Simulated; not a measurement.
Program: an electronic-structure code.

Input file:

```yaml
crystal:
  lattice:
    - [5.212552, 0.0, 0.0]
    - [-2.600123, 4.543589, 0.0]
    - [-0.062788, -0.070964, 13.171663]
  atoms:
    - { symbol: V, position: [0.0251902, 0.9836836, 0.5091672], spin: 1.5 }
    - { symbol: V, position: [0.0064336, 0.026627, 0.9930501], spin: 1.5 }
    - { symbol: V, position: [0.3493433, 0.7335234, 0.1677786], spin: 1.5 }
    - { symbol: V, position: [0.7071313, 0.3940963, 0.3319962], spin: 1.5 }
    - { symbol: V, position: [0.3497805, 0.6236213, 0.6676369], spin: 1.5 }
    - { symbol: V, position: [0.6423738, 0.3092532, 0.842093], spin: 1.5 }
    - { symbol: O, position: [0.0051058, 0.5755253, 0.2546218] }
    - { symbol: O, position: [0.0951549, 0.7634862, 0.5805165] }
    - { symbol: O, position: [0.3325747, 0.233507, 0.9179878] }
    - { symbol: O, position: [0.233905, 0.9119879, 0.0887832] }
    - { symbol: O, position: [0.5676777, 0.5651234, 0.7501619] }
    - { symbol: O, position: [0.7479769, 0.6617872, 0.4144851] }
    - { symbol: O, position: [0.5774472, 0.9968549, 0.2488618] }
    - { symbol: O, position: [0.2445659, 0.3346693, 0.5813699] }
    - { symbol: O, position: [0.7631769, 0.0949107, 0.9169874] }
    - { symbol: F, position: [0.425101, 0.4154966, 0.2454264] }
    - { symbol: F, position: [0.3228921, 0.0866293, 0.4069352] }
    - { symbol: F, position: [0.9923663, 0.4105504, 0.746119] }
    - { symbol: F, position: [0.0759634, 0.3319744, 0.0879849] }
    - { symbol: F, position: [0.4079675, 0.9851634, 0.7483617] }
    - { symbol: F, position: [0.9232881, 0.6668511, 0.9157459] }
    - { symbol: F, position: [0.6667677, 0.9202021, 0.5851815] }
    - { symbol: F, position: [0.6501932, 0.7375945, 0.0803368] }
    - { symbol: F, position: [0.8876281, 0.2368865, 0.4184132] }
magnetization:
  spin_polarized: true
basis:
  ecutwfc: 420.0
kpoints:
  mp_grid: { grid: [2, 2, 1] }
hamiltonian:
  xc: pbe
scf:
  occupations: { method: fermi_dirac, width: 0.05 }
  lower_state_search: "off"
md:
  timestep: 1
  n_steps: 400
  ensemble: npt_langevin
  temperature: 500.0
  initial_velocities: maxwell_boltzmann
  seed: 449720
  friction: 0.01
  pressure: 5.0
  fix_cell: [angles]
```

Command:

```bash
$ dft run input.yaml --threads 2 --pin off --max-ram 5120MiB --backend cpu --events-out ev --progress --plain --runs-dir out
```

**Question.** What happens?

**Answer.** The program refused the input.

```
Error: invalid value for `md.fix_cell`: [angles] moves the lengths of a cell of three orthogonal vectors, or of a hexagonal pair and its axis, to one part in 10,000 — type the conventional cell (crystal.reduce_to_primitive: false), its vectors to more digits where they are rounded, or move the angles too (md.fix_cell: [])
```

Cost: the PBE dynamics run behind this (24 atoms in its input) lasted 0.05 s of wall time on 2 threads of Intel Xeon Platinum 8581C (Emerald Rapids), with a peak memory of 0.1 GiB. The host was shared with other jobs. The program was a development build.
